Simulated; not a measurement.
# Mg2TeS: the cost of one run

Method: DFT PBE, scalar-relativistic, plane waves, PAW.

### 1 The system as given

It takes space group R3m (No. 160, trigonal). The conventional cell has a = 4.310 Å, b = 4.310 Å, c = 21.245 Å, α = 90.00°, β = 90.00°, γ = 120.00°. Mg (site symmetry 3m) is surrounded by 3 S at 2.58 Å and 1 Te at 2.81 Å. Mg (site symmetry 3m) is surrounded by 1 S at 2.47 Å and 3 Te at 2.74 Å. Te (site symmetry 3m) has 4 Mg at 2.74 to 2.81 Å as nearest neighbours. S (site symmetry 3m) is surrounded by 4 Mg at 2.47 to 2.58 Å.

As a file:

```xyz
4
Lattice="2.1548 1.2441 7.0815 -2.1548 1.2441 7.0815 0.0000 -2.4881 7.0815" Properties=species:S:1:pos:R:3 pbc="T T T"
Mg    0.0000    0.0000   21.0475
Mg    0.0000    0.0000   10.8359
Te    0.0000    0.0000    2.6151
S     0.0000    0.0000   13.3016
```

The structure comes from the Materials Project (structure only).

### 2 Ground state at the listed geometry

Input file input.yaml:

```yaml
crystal:
  lattice:
    - [2.1547700298, 1.2440570568, 7.081509934]
    - [-2.1547700298, 1.2440570568, 7.081509934]
    - [0.0, -2.4881141135, 7.081509934]
  atoms:
    - { symbol: Mg, position: [0.99072433, 0.99072433, 0.99072433] }
    - { symbol: Mg, position: [0.510055, 0.510055, 0.510055] }
    - { symbol: Te, position: [0.123097, 0.123097, 0.123097] }
    - { symbol: S, position: [0.626121, 0.626121, 0.626121] }
basis:
  ecutwfc: 500
  fft_grid_basis: typed
kpoints:
  mp_grid: { grid: [9, 9, 9] }
hamiltonian:
  xc: pbe
scf:
  occupations: { method: gaussian, width: 0.05 }
output:
  forces: true
  stress: true
  eigenvalues: true
  bader: true
  write_density: true
  volumetric_format: npy
  elf: true
```

Run with:

```sh
$ dft run input.yaml --threads 1 --pin off --max-ram 2560MiB --backend cpu --events-out ev --progress --plain --runs-dir out
```

**Question.** How long does this run take on 1 thread of Arm Neoverse V2, shared host, and how much memory does it need?

About 67 s, with a peak of 0.67 GiB.
